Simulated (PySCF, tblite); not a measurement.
**C9H9FO2: geometry, infrared bands, NMR shifts, spin-spin couplings and electronic excitations**

Aim: predict the infrared bands, NMR shifts, spin-spin couplings and electronic excitations of C9H9FO2 (`CCOC(=O)c1ccc(F)cc1`).

The runs use tblite 0.8.0 and PySCF 2.14.0, with density-fitted response routines of our own; the level of theory stands in each step. All values are computed, except where a source is named. Atoms count from 0, in the outputs and in this text.

## (1) Starting geometry

21 atoms, charge 0, multiplicity 1; geometry from: force field or distance geometry start.

Bonds of the start (Å): C0–C1 1.50, C1–O2 1.44, O2–C3 1.34, C3–O4 1.24, C3–C5 1.48, C5–C6 1.41, C6–C7 1.40, C7–C8 1.39, C8–F9 1.33, C8–C10 1.40, C10–C11 1.40, C11–C5 1.40, C0–H12 1.11, C0–H13 1.10, C0–H14 1.08, C1–H15 1.11, C1–H16 1.10, C6–H17 1.09, C7–H18 1.08, C10–H19 1.08, C11–H20 1.09.

## (2) Geometry optimisation with GFN2-xTB

What the job is given:

```
{"job": {"kind": "relax", "xc": "GFN2-xTB", "basis": "xTB"}, "charge": 0, "multiplicity": 1}
C     -3.711900     0.219200    -0.534100
C     -2.754600    -0.039700     0.590900
O     -1.410500    -0.001800     0.072900
C     -0.447800    -0.214600     0.979000
O     -0.623000    -0.450100     2.181700
C      0.893400    -0.157100     0.350500
C      2.024600    -0.363300     1.162400
C      3.313800    -0.310400     0.622500
C      3.468600    -0.057800    -0.737100
F      4.690200    -0.006500    -1.258900
C      2.357700     0.154100    -1.560400
C      1.070500     0.102300    -1.013200
H     -4.758900     0.198700    -0.166200
H     -3.521500     1.199300    -0.988300
H     -3.605000    -0.515800    -1.323500
H     -2.868200     0.723700     1.387100
H     -2.942000    -1.031000     1.031900
H      1.902000    -0.576100     2.228800
H      4.182300    -0.473100     1.245900
H      2.513900     0.359300    -2.609000
H      0.217400     0.278300    -1.663300
```

On the command line:

```
> OMP_NUM_THREADS=2 python probes_run.py task.json out
```

The driver reads the jobs from task.json and runs them one after another.

**Question.** This job is followed by: GFN2-xTB harmonic vibrations, gas phase; PBE0-D3(BJ)/def2-SVP geometry optimisation, gas phase; GIAO PBE0/pcSseg-1 NMR shielding, non-relativistic, gas phase; B3LYP/pcJ-1 indirect spin-spin coupling, non-relativistic, gas phase; TDDFT CAM-B3LYP/def2-SVPD, vertical, gas phase, core orbitals frozen in the response; GIAO mPW1PW91/pcSseg-2 NMR shielding, non-relativistic, gas phase. Predict these results of the whole session: strongest single infrared mode (GFN2-xTB); zero-point energy (GFN2-xTB); rotational constants (main isotopes); 13C shifts against TMS (PBE0/pcSseg-1, means over atoms taken as alike); 1H shifts against TMS (PBE0/pcSseg-1, means over atoms taken as alike); 17O shifts against H2O (PBE0/pcSseg-1); 19F shifts against CFCl3 (PBE0/pcSseg-1); potential on the surface of density 0.002 e/bohr³, 1st and 99th percentile; largest coupling of the table (B3LYP/pcJ-1); lowest singlet (CAM-B3LYP/def2-SVPD); brightest single state of those computed; lowest triplet; range of the shift of O4.

**Answer**, as computed:

| quantity | value |
| --- | --- |
| strongest single infrared mode (GFN2-xTB) | 1253 cm⁻¹, 432 km/mol |
| zero-point energy (GFN2-xTB) | 99.3 kcal/mol |
| rotational constants (main isotopes) | 2.61, 0.43, 0.37 GHz |
| 13C shifts against TMS (PBE0/pcSseg-1, means over atoms taken as alike) | 173.6, 168.3, 138.8, 129.3, 120.0, 61.7, 15.3 ppm |
| 1H shifts against TMS (PBE0/pcSseg-1, means over atoms taken as alike) | 8.36, 7.18, 4.12, 1.46 ppm |
| 17O shifts against H2O (PBE0/pcSseg-1) | 410.7, 203.9 ppm |
| 19F shifts against CFCl3 (PBE0/pcSseg-1) | -102.0 ppm |
| measured, and computed on the same scale | F9 δ -106.6, -102.0 ppm |
| potential on the surface of density 0.002 e/bohr³, 1st and 99th percentile | -1.56 V and 1.03 V |
| largest coupling of the table (B3LYP/pcJ-1) | 1J(C,F) C8–F9, -323.2 Hz |
| lowest singlet (CAM-B3LYP/def2-SVPD) | 5.23 eV (237 nm), f = 0.001 |
| brightest single state of those computed | state 5, 6.85 eV, f = 0.667 |
| lowest triplet | 3.82 eV |
| range of the shift of O4 | 400.8 to 410.7 ppm |

In words: Over 19 steps the energy fell by 0.122 eV; of the close pairs, C3–O4 changed most, 1.238 to 1.207 Å (GFN2-xTB). All 57 modes are real, so the xTB geometry is a minimum. The strongest single mode, at 1253 cm⁻¹, is spread over many atoms; the largest shares are those of C5, C8. Unscaled tight-binding wavenumbers are off by several per cent, some by more. Its intensities can rank the bands wrongly. The start of the PBE0/def2-SVP relaxation was shaken at random by about 0.01 Å, so part of the energy gained, and of the first lengths quoted, undoes that. At PBE0/pcSseg-1: Shielding is most anisotropic at O4 (span 665 ppm, paramagnetic term -480 ppm). Vibration, temperature and solvent are missing from the calculation, and it holds one conformer, so part of the miss against the measured shifts is not the functional's. NICS(1)zz of -26 ppm above the planar ring from C5 marks a diatropic (aromatic) ring current. In the run at B3LYP/pcJ-1, the largest coupling of the table is C8–F9, -323.2 Hz, of which the Fermi-contact term gives -308.9 Hz. Couplings across rotatable bonds belong to this one conformer; where others are populated, the observed values are averages. In ppm, O4 moves most: its shift spreads over 10.0 ppm, from 400.8 (mPW1PW91/pcSseg-2) to 410.7 (PBE0/pcSseg-1). Most of that comes from the computed reference, not from the atom's own shielding. The conformer search found further structures of the same energy, which may be mirror or relabelled copies of this one.

**Sources of the measured values.**

From G. Saielli, R. Bini, A. Bagno, Computational 19F NMR. 2. Organic compounds, RSC Adv. 2014, ESI (exp. from Berger-Braun-Kalinowski 1994 and Everett 1995): 19F shift of F9 against CFCl3 (phase not stated) -106.6 ppm.

Wall time of the runs with 21 atoms in the input: PBE0/pcSseg-1 NMR shielding in PySCF, 38 s; TDDFT CAM-B3LYP/def2-SVPD in PySCF, 88 s; B3LYP/pcJ-1 indirect spin-spin coupling in PySCF, 94 s; mPW1PW91/pcSseg-2 NMR shielding in PySCF, 2.1 min; PBE0-D3(BJ)/def2-SVP geometry optimisation in PySCF, 3 min. They ran on 2 threads of Intel Xeon Platinum 8375C. The hosts were shared with other jobs.
